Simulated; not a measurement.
# Monolayer C with one O in place of C in a 3 × 3 cell: relaxation and tunnelling images

Aim: relax monolayer C with one O in place of C in a 3 × 3 cell, then simulate its STM images at several biases.

Program: an electronic-structure code. Level of theory: DFT PBE+D3(BJ), scalar-relativistic, plane waves, PAW. These are calculated values, not measurements.

## 1. The starting structure

It takes space group P-3m1 (No. 164, trigonal). The conventional cell has a = 2.460 Å, b = 2.460 Å, c = 20.018 Å, α = 90.00°, β = 90.00°, γ = 120.00°. C (site symmetry 3m) has 3 C at 1.42 Å as nearest neighbours.

Coordinates:

```
C
1.0
     2.46000    0.00000    0.00000
    -1.23000    2.13042    0.00000
     0.00000    0.00000   20.01783
C
2
Cartesian
  0.0000 0.0000 10.0000
  1.2300 0.7101 10.0178
```

Free-standing sheet.

## 2. Relaxing the sheet and its cell in the plane

Contents of input.yaml:

```yaml
crystal:
  lattice:
    - [2.45999892, 0.0, 0.0]
    - [-1.22999946, 2.13042156, 0.0]
    - [0.0, 0.0, 20.0178333307]
  atoms:
    - { symbol: C, position: [0.0, 0.0, 0.4995545639] }
    - { symbol: C, position: [0.66666667, 0.33333333, 0.5004454361] }
basis:
  ecutwfc: 420
  fft_grid_basis: typed
kpoints:
  mp_grid: { grid: [15, 15, 1] }
hamiltonian:
  xc: pbe
  dispersion: d3bj
scf:
  occupations: { method: gaussian, width: 0.05 }
output:
  forces: true
  eigenvalues: true
  stress: true
efield:
  axis: 3
  dipole_correction: true
  ramp_width: 0.04
relax:
  adjacent_minimum: "off"
  f_tol: 0.02
  max_steps: 60
  cell: { fix: [c, alpha, beta], stress_tol: 0.05 }
```

Launch:

```console
$ dft run input.yaml --threads 4 --pin off --max-ram 8192MiB --backend cpu --events-out ev --progress --plain --runs-dir out
```

Output:

```text
Warning: RAYON_NUM_THREADS=4 ignored (pool sized by the plan → 4); use --threads N
Engine: dft, x86_64-unknown-linux-gnu
Pseudopotentials: kind: paw
Pseudopotential: C, paw, valence charge 4, recommended cutoff 420 eV (normal), C.paw
Functional definition: PBE
  parameter kappa = 0.804
  parameter beta = 0.06672455060314922
  exchange = pbe_x(kappa = kappa, mu = beta*pi^2/3)
  correlation = pbe_c(beta = beta)
Crystal: 2 atoms, lattice volume = 104.910 Å³
Basis set: ecut = 420 eV, 1993 PW (Γ), exchange–correlation on 36×36×270 points (8 copies of the dense FFT grid, shifted against one another)
Bands: 8, of which v1, the nominal top of the filled ones, is band 4 counted from 1 (3 counted from 0)
Symmetry: 6 space group operations
k-points: 27 of 225 (time reversal used)
Non-local potential: C, projectors of the file, l = 0: 2, l = 1: 2, l = 2: 1
PAW form: soft (Blöchl's): semilocal exchange-correlation on the pseudo side does not see the compensation charge
PAW one-centre angular grid: C, 110 points (default); XC on 64 Gauss nodes
Initial density: superposition of atomic densities (neutral atoms: chi_scale 0, normalization atom), corrected by the library's trained network
Initial wavefunctions: pseudopotential atomic-orbital guess
Functional: x = pbe(κ = 0.804, μ = 0.2195149727645171), c = pbe(β = 0.06672455060314922)
SCF iter   1: F=—  HF=-502.055821 eV  |F-HF|=—  |Δ(HF+E_count)|=         —  Δρ=1.67e-3  dr2=2.62e-3  ethr=1.77e-3  p=0.000 e·Å  D=6.19e-14 V/Å  ΔV_dip=-0.00 eV  dr2_dipole=2.05e-10  V_vac-E_F(+/−)=4.33/4.33 eV  ⟨swp⟩=5.9  Hψ=1676  notcnv=0
efield: sawtooth ramp at fractional position 0.9800 (placed from the atoms, in the widest stretch of the axis that holds none; the zero of the levels goes with the place), width 0.0400; the density the first Hamiltonian is built on has a dipole p = 0.000 e·Å; the dipole correction subtracts the counter field D = 6.19e-14 V/Å, which shifts the + side's vacuum level by -0.00 eV against the − side's; the planar-averaged density in the ramp window peaks in size at 4.8e-6 e/Å³
preconditioner: auto → LDOS  [metal: Δε(μ)=0.000 eV  Ē_g=16.269 eV  σ=0.050 eV  W_gap=0.00  n_scr=10 (ndim 8)  ℏωp=10.3 eV  f_vac=0.785  D(μ)=0.40/eV (n_scr^D=4)  β→1.0]
SCF iter   2: F=—  HF=-502.055897 eV  |F-HF|=—  |Δ(HF+E_count)|=   7.59e-5  Δρ=3.12e-4  dr2=5.01e-5  ethr=3.28e-5  p=-0.000 e·Å  D=-6.83e-6 V/Å  ΔV_dip=0.00 eV  dr2_dipole=5.22e-10  V_vac-E_F(+/−)=4.22/4.22 eV  ⟨swp⟩=3.5  Hψ=735  notcnv=0
SCF iter   3: F=—  HF=-502.055936 eV  |F-HF|=—  |Δ(HF+E_count)|=   3.85e-5  Δρ=4.20e-5  dr2=2.58e-6  ethr=6.26e-7  p=0.000 e·Å  D=4.94e-6 V/Å  ΔV_dip=-0.00 eV  dr2_dipole=1.41e-10  V_vac-E_F(+/−)=4.23/4.23 eV  ⟨swp⟩=2.0  Hψ=427  notcnv=0
iter 4 did not close the SCF: its close was put off for the readings that it lacked (scf_convergence_deferred on its scf_iter line)
SCF iter   4: F=-502.055940 eV  HF=-502.055939 eV  |F-HF|=7.51e-7  |Δ(HF+E_count)|=   3.62e-6  Δρ=7.28e-6  dr2=4.24e-8  ethr=3.22e-8  p=-0.000 e·Å  D=-3.49e-6 V/Å  ΔV_dip=0.00 eV  dr2_dipole=8.11e-11  V_vac-E_F(+/−)=4.23/4.23 eV  ⟨swp⟩=2.4  Hψ=355  notcnv=0
iter 5 did not close the SCF: its close was put off for the readings that it lacked (scf_convergence_deferred on its scf_iter line)
SCF iter   5: F=-502.055940 eV  HF=-502.055940 eV  |F-HF|=2.70e-8  |Δ(HF+E_count)|=   7.33e-7  Δρ=1.13e-6  dr2=9.86e-10  ethr=5.31e-10  p=0.000 e·Å  D=2.46e-6 V/Å  ΔV_dip=-0.00 eV  dr2_dipole=3.80e-11  V_vac-E_F(+/−)=4.22/4.22 eV  ⟨swp⟩=2.6  Hψ=325  notcnv=0
iter 6 did not close the SCF: its close was put off until two iterations running show no level that it waits for move by more than its bar (scf_convergence_deferred on its scf_iter line)
SCF iter   6: F=-502.055940 eV  HF=-502.055940 eV  |F-HF|=2.22e-9  |Δ(HF+E_count)|=   2.51e-8  Δρ=3.35e-7  dr2=2.06e-10  ethr=1.23e-11  p=-0.000 e·Å  D=-1.51e-6 V/Å  ΔV_dip=0.00 eV  dr2_dipole=1.45e-11  V_vac-E_F(+/−)=4.22/4.22 eV  ⟨swp⟩=4.3  Hψ=1176  notcnv=0
SCF iter   7: F=-502.055940 eV  HF=-502.055940 eV  |F-HF|=3.93e-11  |Δ(HF+E_count)|=   2.31e-9  Δρ=3.92e-8  dr2=9.65e-13  ethr=2.57e-12  p=0.000 e·Å  D=2.42e-8 V/Å  ΔV_dip=-0.00 eV  dr2_dipole=5.47e-15  V_vac-E_F(+/−)=4.22/4.22 eV  ⟨swp⟩=1.7  Hψ=778  notcnv=0
SCF 1 converged in 7 iterations: F = -502.055940 eV  dr2 = 9.65e-13
relax step   1: F+E_penalty+E_count = -502.05594009 eV  Δ(F+E_penalty+E_count) = +0.000e0 eV  max|allowed force component| = 2.995e-1 eV/Å  Δτ_max = 0.0000 Å  P = +0.336 GPa  Ω = 104.910 Å³  fix = [c, alpha, beta]  reactions: c -0.020 GPa  (7 SCF iters, dr2 threshold 1.00e-7 eV, accepted)
Crystal: 2 atoms, lattice volume = 105.264 Å³
Initial density: handed on by an earlier stage of this run
Initial wavefunctions: those handed on with the density
iter 1 solved again at ethr=1.19e-5 eV; its pass at ethr=3.10e-3 eV (dr2=9.55e-4 eV) is discarded
SCF iter   1: F=—  HF=-502.059086 eV  |F-HF|=—  |Δ(HF+E_count)|=         —  Δρ=1.23e-3  dr2=6.22e-4  ethr=1.19e-5  p=0.000 e·Å  D=2.42e-8 V/Å  ΔV_dip=-0.00 eV  dr2_dipole=1.24e-13  V_vac-E_F(+/−)=4.20/4.20 eV  ⟨swp⟩=2.4  Hψ=1850  notcnv=0
efield: sawtooth ramp at fractional position 0.9800 (handed on by an earlier solve), width 0.0400; the density the first Hamiltonian is built on has a dipole p = 0.000 e·Å; the dipole correction subtracts the counter field D = 2.42e-8 V/Å, which shifts the + side's vacuum level by -0.00 eV against the − side's; the planar-averaged density in the ramp window peaks in size at 4.0e-8 e/Å³
preconditioner: auto → LDOS  [metal: Δε(μ)=0.000 eV  Ē_g=16.172 eV  σ=0.050 eV  W_gap=0.00  n_scr=10 (ndim 8)  ℏωp=10.2 eV  f_vac=0.795  D(μ)=0.40/eV (n_scr^D=4)  β→1.0]
SCF iter   2: F=—  HF=-502.058953 eV  |F-HF|=—  |Δ(HF+E_count)|=   1.33e-4  Δρ=2.69e-4  dr2=4.04e-5  ethr=7.78e-6  p=0.000 e·Å  D=4.76e-7 V/Å  ΔV_dip=-0.00 eV  dr2_dipole=6.94e-14  V_vac-E_F(+/−)=4.24/4.24 eV  ⟨swp⟩=2.6  Hψ=412  notcnv=0
SCF iter   3: F=—  HF=-502.058922 eV  |F-HF|=—  |Δ(HF+E_count)|=   3.08e-5  Δρ=2.60e-5  dr2=3.96e-7  ethr=5.05e-7  p=0.000 e·Å  D=2.59e-7 V/Å  ΔV_dip=-0.00 eV  dr2_dipole=2.24e-13  V_vac-E_F(+/−)=4.24/4.24 eV  ⟨swp⟩=2.7  Hψ=410  notcnv=0
iter 4 did not close the SCF: its close was put off until two iterations running show no level that it waits for move by more than its bar (scf_convergence_deferred on its scf_iter line)
SCF iter   4: F=-502.058924 eV  HF=-502.058923 eV  |F-HF|=1.19e-7  |Δ(HF+E_count)|=   1.64e-6  Δρ=2.80e-6  dr2=7.07e-9  ethr=2.50e-9  p=-0.000 e·Å  D=-9.00e-8 V/Å  ΔV_dip=0.00 eV  dr2_dipole=8.95e-14  V_vac-E_F(+/−)=4.24/4.24 eV  ⟨swp⟩=8.7  Hψ=1364  notcnv=0
iter 5 did not close the SCF: its close was put off until two iterations running show no level that it waits for move by more than its bar (scf_convergence_deferred on its scf_iter line)
SCF iter   5: F=-502.058924 eV  HF=-502.058924 eV  |F-HF|=9.63e-10  |Δ(HF+E_count)|=   1.19e-7  Δρ=2.43e-7  dr2=3.40e-11  ethr=8.83e-11  p=0.000 e·Å  D=1.50e-7 V/Å  ΔV_dip=-0.00 eV  dr2_dipole=1.50e-13  V_vac-E_F(+/−)=4.24/4.24 eV  ⟨swp⟩=3.4  Hψ=1079  notcnv=0
SCF iter   6: F=-502.058924 eV  HF=-502.058924 eV  |F-HF|=3.08e-11  |Δ(HF+E_count)|=  9.37e-10  Δρ=4.55e-8  dr2=2.22e-12  ethr=1.00e-12  p=-0.000 e·Å  D=-9.89e-8 V/Å  ΔV_dip=0.00 eV  dr2_dipole=5.84e-14  V_vac-E_F(+/−)=4.24/4.24 eV  ⟨swp⟩=1.3  Hψ=711  notcnv=0
SCF 2 converged in 6 iterations: F = -502.058924 eV  dr2 = 2.22e-12
relax step   2: F+E_penalty+E_count = -502.05892357 eV  Δ(F+E_penalty+E_count) = -2.983e-3 eV  max|allowed force component| = 8.373e-2 eV/Å  Δτ_max = 0.0114 Å  P = +0.092 GPa  Ω = 105.264 Å³  energy of the carried Pulay correction = -2.046e-4 eV  fix = [c, alpha, beta]  reactions: c -0.014 GPa  (6 SCF iters, dr2 threshold 2.00e-7 eV, accepted)
Crystal: 2 atoms, lattice volume = 105.400 Å³
Basis set: ecut = 420 eV, 2005 PW (Γ), exchange–correlation on 36×36×270 points (8 copies of the dense FFT grid, shifted against one another)
iter 1 solved again at ethr=8.63e-7 eV; its pass at ethr=3.10e-3 eV (dr2=6.91e-5 eV) is discarded
SCF iter   1: F=—  HF=-502.059162 eV  |F-HF|=—  |Δ(HF+E_count)|=         —  Δρ=3.04e-4  dr2=5.37e-5  ethr=8.63e-7  p=-0.000 e·Å  D=-9.89e-8 V/Å  ΔV_dip=0.00 eV  dr2_dipole=5.77e-14  V_vac-E_F(+/−)=4.23/4.23 eV  ⟨swp⟩=2.3  Hψ=1671  notcnv=0
efield: sawtooth ramp at fractional position 0.9800 (handed on by an earlier solve), width 0.0400; the density the first Hamiltonian is built on has a dipole p = -0.000 e·Å; the dipole correction subtracts the counter field D = -9.89e-8 V/Å, which shifts the + side's vacuum level by +0.00 eV against the − side's; the planar-averaged density in the ramp window peaks in size at 4.2e-8 e/Å³
preconditioner: auto → LDOS  [metal: Δε(μ)=0.000 eV  Ē_g=16.180 eV  σ=0.050 eV  W_gap=0.00  n_scr=10 (ndim 8)  ℏωp=10.2 eV  f_vac=0.795  D(μ)=0.40/eV (n_scr^D=4)  β→1.0]
SCF iter   2: F=—  HF=-502.059113 eV  |F-HF|=—  |Δ(HF+E_count)|=   4.90e-5  Δρ=7.03e-5  dr2=2.59e-6  ethr=6.72e-7  p=-0.000 e·Å  D=-2.56e-7 V/Å  ΔV_dip=0.00 eV  dr2_dipole=1.93e-13  V_vac-E_F(+/−)=4.24/4.24 eV  ⟨swp⟩=2.1  Hψ=403  notcnv=0
iter 3 did not close the SCF: its close was put off until two iterations running show no level that it waits for move by more than its bar (scf_convergence_deferred on its scf_iter line)
SCF iter   3: F=-502.059117 eV  HF=-502.059116 eV  |F-HF|=3.50e-7  |Δ(HF+E_count)|=   3.67e-6  Δρ=7.78e-6  dr2=4.54e-8  ethr=2.50e-9  p=0.000 e·Å  D=3.81e-8 V/Å  ΔV_dip=-0.00 eV  dr2_dipole=1.77e-14  V_vac-E_F(+/−)=4.24/4.24 eV  ⟨swp⟩=8.9  Hψ=1434  notcnv=0
iter 4 did not close the SCF: its close was put off until two iterations running show no level that it waits for move by more than its bar (scf_convergence_deferred on its scf_iter line)
SCF iter   4: F=-502.059117 eV  HF=-502.059117 eV  |F-HF|=3.09e-8  |Δ(HF+E_count)|=   3.25e-7  Δρ=9.86e-7  dr2=1.05e-9  ethr=5.67e-10  p=-0.000 e·Å  D=-5.48e-8 V/Å  ΔV_dip=0.00 eV  dr2_dipole=1.77e-14  V_vac-E_F(+/−)=4.24/4.24 eV  ⟨swp⟩=4.9  Hψ=1206  notcnv=0
iter 5 did not close the SCF: its close was put off until two iterations running show no level that it waits for move by more than its bar (scf_convergence_deferred on its scf_iter line)
SCF iter   5: F=-502.059117 eV  HF=-502.059117 eV  |F-HF|=2.63e-10  |Δ(HF+E_count)|=   3.08e-8  Δρ=1.14e-7  dr2=7.44e-12  ethr=1.31e-11  p=0.000 e·Å  D=3.75e-8 V/Å  ΔV_dip=-0.00 eV  dr2_dipole=8.87e-15  V_vac-E_F(+/−)=4.24/4.24 eV  ⟨swp⟩=2.3  Hψ=990  notcnv=0
iter 6 did not close the SCF: its close was put off until two iterations running show no level that it waits for move by more than its bar (scf_convergence_deferred on its scf_iter line)
SCF iter   6: F=-502.059117 eV  HF=-502.059117 eV  |F-HF|=4.89e-12  |Δ(HF+E_count)|=  2.61e-10  Δρ=1.13e-8  dr2=7.80e-14  ethr=1.00e-12  p=-0.000 e·Å  D=-1.08e-8 V/Å  ΔV_dip=0.00 eV  dr2_dipole=7.62e-16  V_vac-E_F(+/−)=4.24/4.24 eV  ⟨swp⟩=1.0  Hψ=542  notcnv=0
SCF iter   7: F=-502.059117 eV  HF=-502.059117 eV  |F-HF|=7.96e-13  |Δ(HF+E_count)|=  4.43e-12  Δρ=5.95e-9  dr2=2.91e-14  ethr=1.00e-12  p=0.000 e·Å  D=7.30e-9 V/Å  ΔV_dip=-0.00 eV  dr2_dipole=3.29e-16  V_vac-E_F(+/−)=4.24/4.24 eV  ⟨swp⟩=1.0  Hψ=540  notcnv=0
SCF 3 converged in 7 iterations: F = -502.059117 eV  dr2 = 2.91e-14
relax step   3: F+E_penalty+E_count = -502.05911684 eV  Δ(F+E_penalty+E_count) = -1.933e-4 eV  max|allowed force component| = 1.527e-4 eV/Å  Δτ_max = 0.0025 Å  P = -0.002 GPa  Ω = 105.400 Å³  energy of the carried Pulay correction = -2.830e-4 eV  fix = [c, alpha, beta]  reactions: c -0.014 GPa  (7 SCF iters, dr2 threshold 2.00e-7 eV, accepted)
Initial wavefunctions: pseudopotential atomic-orbital guess (no wavefunctions were taken with the density)
iter 1 solved again at ethr=2.91e-7 eV; its pass at ethr=3.10e-3 eV (dr2=2.33e-5 eV) is discarded
SCF iter   1: F=—  HF=-502.059434 eV  |F-HF|=—  |Δ(HF+E_count)|=         —  Δρ=1.27e-5  dr2=2.32e-8  ethr=2.91e-7  p=0.000 e·Å  D=7.30e-9 V/Å  ΔV_dip=-0.00 eV  dr2_dipole=1.13e-15  V_vac-E_F(+/−)=4.24/4.24 eV  ⟨swp⟩=3.3  Hψ=2388  notcnv=0
efield: sawtooth ramp at fractional position 0.9800 (handed on by an earlier solve), width 0.0400; the density the first Hamiltonian is built on has a dipole p = 0.000 e·Å; the dipole correction subtracts the counter field D = 7.30e-9 V/Å, which shifts the + side's vacuum level by -0.00 eV against the − side's; the planar-averaged density in the ramp window peaks in size at 4.3e-8 e/Å³
eigensolver tolerance schedule: the retry pair's looser diagonalisation over-reported the residual by 1004.21 of it (diagonalisation noise at 0.10 of the residual, at the tolerance the schedule requests for it); recorded, not acted on — ethr = c·dr2/N_el stays at c = 1.0e-1
preconditioner: auto → LDOS  [metal: Δε(μ)=0.000 eV  Ē_g=16.174 eV  σ=0.050 eV  W_gap=0.00  n_scr=10 (ndim 8)  ℏωp=10.2 eV  f_vac=0.795  D(μ)=0.40/eV (n_scr^D=4)  β→1.0]
SCF iter   2: F=—  HF=-502.059410 eV  |F-HF|=—  |Δ(HF+E_count)|=   2.42e-5  Δρ=1.26e-6  dr2=9.20e-10  ethr=2.90e-10  p=-0.000 e·Å  D=-2.09e-8 V/Å  ΔV_dip=0.00 eV  dr2_dipole=5.97e-16  V_vac-E_F(+/−)=4.24/4.24 eV  ⟨swp⟩=2.8  Hψ=372  notcnv=0
iter 3 met the thresholds in force, and the SCF goes on: an eigenvalue changes by 2.19 meV, over its tolerance of 1.01 meV (output.eigenvalues, Limitations)
SCF iter   3: F=-502.059410 eV  HF=-502.059410 eV  |F-HF|=2.88e-9  |Δ(HF+E_count)|=   2.60e-9  Δρ=1.52e-7  dr2=8.88e-12  ethr=1.00e-12  p=0.000 e·Å  D=6.62e-9 V/Å  ΔV_dip=-0.00 eV  dr2_dipole=4.97e-17  V_vac-E_F(+/−)=4.24/4.24 eV  ⟨swp⟩=8.4  Hψ=1590  notcnv=0
SCF iter   4: F=-502.059410 eV  HF=-502.059410 eV  |F-HF|=2.71e-11  |Δ(HF+E_count)|=   2.86e-9  Δρ=1.69e-8  dr2=1.04e-13  ethr=1.00e-12  p=0.000 e·Å  D=1.14e-9 V/Å  ΔV_dip=-0.00 eV  dr2_dipole=1.12e-18  V_vac-E_F(+/−)=4.24/4.24 eV  ⟨swp⟩=5.7  Hψ=1143  notcnv=0
SCF 4 converged in 4 iterations: F = -502.059410 eV  dr2 = 1.04e-13
relax step   4: F+E_penalty+E_count = -502.05940964 eV  Δ(F+E_penalty+E_count) = -2.928e-4 eV  max|allowed force component| = 1.528e-4 eV/Å  Δτ_max = 0.0000 Å  P = +0.002 GPa  Ω = 105.400 Å³  fix = [c, alpha, beta]  reactions: c +0.002 GPa  stress off target by 2.63e-3 GPa on what of the cell is left free  SCF on the basis re-selected at this cell (its energy is not comparable with the rows above)  (4 SCF iters)
basis re-selected at this cell: Δ(F+E_penalty+E_count) = -2.928e-4 eV, ΔP = +0.004 GPa vs the last step (what re-selecting the basis moved, of the pressure what is left beyond the Pulay correction that the steps carried, after the strain that the cell walked since its last selection, with what the two solves' SCF thresholds leave and, on support functions, any second-order correction that the steps lacked; it is no measure of the basis error at this ecutwfc). This SCF's stress stands 2.63e-3 GPa from its target on what of the cell is left free (relax.cell.stress_tol is 5.00e-2 GPa) and its largest allowed force component is 1.53e-4 eV/Å (relax.f_tol is 2.00e-2 eV/Å): within both
SCF converged after 4 iterations
an eigenvalue changed by more than its tolerance at an iteration that met the thresholds in force, so the SCF went on 1 time: the last check found none over its tolerance
Free energy (F): -502.059410 eV
Harris-Foulkes:  -502.059410 eV  (|F-HF|=2.71e-11)
Internal energy: -502.058908 eV  (E = F + TS)
E sigma→0 (E₀):  -502.059159 eV
Entropy (-TS):   -0.000502 eV (-0.251 meV/atom)
Fermi energy:    -2.357244 eV
Dipole field:    D = -0.000000 V/Å  (p = -0.000000 e·Å, saw-weighted, corrected)
Work function:   Φ+ = 4.2438 eV   Φ− = 4.2439 eV
Levels:          The Fermi level and band energies are counted from a zero that moves with the ramp; work functions are not
--- Per-component energies (eV) ---
  E_band       = -92.065385
  E_kinetic    = 181.658697
  E_local      = -3284.525539  (includes V_loc(G=0)·N_el)
  E_nonlocal   = 54.582288
  E_hartree    = 1544.285510
  E_xc         = -95.928155
  E_vxc        = -118.750834  (∫ρ·V_xc dr)
  E_paw        = -198.682955  (= ΣΔE_a)
  E_vpaw       = -13.601034  (= ΣTr[D̂ρ^β])
  E_aug_tail   = 0.000015  (compensation charges beyond the density's cutoff)
  E_efield     = 0.000000  (sawtooth field / dipole correction)
  E_vefield    = 0.000000  (∫n·V_field dr)
  E_ewald      = 1296.728468
  E_disp       = -0.177236  (pairwise vdW)
  E_smearing   = -0.000502  (= −TS)
  E_closure    = -0.000000  (closes the sum)
  Σ components = -502.059410   (vs F -502.059410, Δ=0.00e0)
--- Forces (eV/Å), atoms counted from 1 ---
  atom   1  C      0.00000000     0.00000000     0.00015278
  atom   2  C      0.00000000    -0.00000000    -0.00015278
  max |Σ_I F_I| component: 1.98e-9 eV/Å
--- Stress (GPa, compression-positive) ---
        0.002628      -0.000000      -0.000000
       -0.000000       0.002628       0.000000
       -0.000000       0.000000       0.001551
  P = ⅓ Tr σ = 0.0023 GPa (0.023 kbar)
--- Band table (eV; the first three rows and the last of 27) ---
  k-point 0: bands = ["-21.8826", "-9.9804", "-5.4055", "-5.4055", "0.9012", "1.6926", "2.0382", "2.9506"]
  k-point 1: bands = ["-21.7777", "-9.8547", "-5.8304", "-5.6278", "1.0438", "1.8371", "2.1843", "3.0955"]
  k-point 2: bands = ["-21.4636", "-9.4800", "-6.9585", "-6.1916", "1.4715", "2.2699", "2.6228", "3.5296"]
  k-point 26: bands = ["-14.9641", "-14.9641", "-12.9287", "-2.3572", "-2.3572", "8.2577", "10.5168", "10.5168"]
--- Relaxed structure (3 steps of the walk, 3 accepted, 1 SCFs on fresh bases) ---
  F+E_penalty+E_count = -502.05940964 eV   max|allowed force component| = 1.528e-4 eV/Å   (the final SCF, on the basis selected at the relaxed cell)
  cell:  # Å, volume = 105.4000 Å³
    - [2.4657351721300094, 0.0, 1.3809306847312261e-81]
    - [-1.2328675860650047, 2.135389298069384, 1.6806565548325669e-81]
    - [1.1237094476138407e-80, 2.2279498038472917e-80, 20.0178333307]
  atoms:
    - { symbol: C, position: [-8.983716441036359e-18, -1.8503717008154222e-17, 0.4999997729571147] }
    - { symbol: C, position: [0.6666666666666666, 0.33333333333333326, 0.5000002270428852] }
```

Wall time 4.6 s (4 threads of Intel Xeon Platinum 8259CL at 2.50GHz (Skylake/Cascade Lake), shared host); peak memory 0.45 GiB.

Relaxation path:

```
step  energy from step 1 (eV/cell)  largest force component (eV/Å)
   1                        0.0000                          0.2995
   2                       -0.0030                          0.0837
   3                       -0.0032                          0.0002
   4                       -0.0035                          0.0002
```

Step 1 is the start. Step 4 repeats the geometry before it on a plane-wave basis chosen anew for that cell, so its energy need not be comparable with the rows above.

|  | before | after | change |
| --- | --- | --- | --- |
| a (Å) | 2.460 | 2.466 | +0.2 % |
| b (Å) | 2.460 | 2.466 | +0.2 % |
| γ (°) | 120.00 | 120.00 | +0.0 % |
| thickness between outer atoms (Å) | 0.018 | 0.000 | -99.9 % |

The cell repeats along c, and a dipole correction in the vacuum removes the field between the copies.

This gives work function 4.24 eV.

## 3. The cell for the images

O in place of C before relaxation. Layers, bottom to top:

```csv
plane,atoms per cell,height over the lowest (Å)
1,C17O,0.00
```

(Continued in part 2 of 3.)
